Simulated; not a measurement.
# Cr in [Ar] 3d5 4s1: an all-electron calculation

Aim: the levels, the sizes of the orbitals and the parts of the energy of neutral chromium.

Program: a radial shooting solver on a logarithmic mesh, Libxc functionals. Level of theory: non-relativistic Kohn-Sham, r2SCAN, spin-polarised, spherical densities, point nucleus; open shells are filled with parallel spins first. These are calculated values, not measurements, unless marked.

## Step 1: The system

- element: chromium (Z = 24)
- charge: 0
- electrons: 24
- configuration: [Ar] 3d5 4s1

The outer shells:

Cr
```
[Ar] core
3d [↑ ][↑ ][↑ ][↑ ][↑ ]
4s [↑ ]
```

## Step 2: Self-consistent calculation

Input:

```text
Z 24
configuration [Ar] 3d5 4s1 4p0 5s0
relativity non-relativistic
functional r2scan,r2scan
spin polarised
nucleus point
```

Started as:

```console
python run_ks.py task.json out
```

All runs below come from this command, one after another.

**Question.** What will this run give?

As calculated:

| quantity | value |
| --- | --- |
| total energy | -1044.44161 hartree |
| exchange-correlation share of it | 4.67 % |
| −T/E | 0.9992 |
| highest occupied level | 3d up, -3.968 eV |
| most extended occupied level | 4s up, <r> = 3.33 bohr |
| radius at density 0.001 e/bohr³ | 4.40 bohr |
| maxima of the radial density | 3 |
| ionisation energy, NIST | 6.767 (exp.) eV |

4 principal shells are occupied and 3 maxima appear in the radial density; where shells overlap, one shows as a shoulder or not at all. −T/E = 0.9992, near the virial value of 1. Minus the highest eigenvalue, 3.968 eV, is 59 % of the tabulated ionisation energy (6.767 eV); the potential of a semilocal functional falls off too fast, so its top eigenvalue is too shallow. Open shells are spherical and high-spin; term and fine-structure splittings are not resolved.

**Sources of the measured values.**

NIST reports: ionisation energy of Cr 6.76651 eV.

Cost: the run behind this needed 0.19 s of wall time on one thread (processor not recorded).
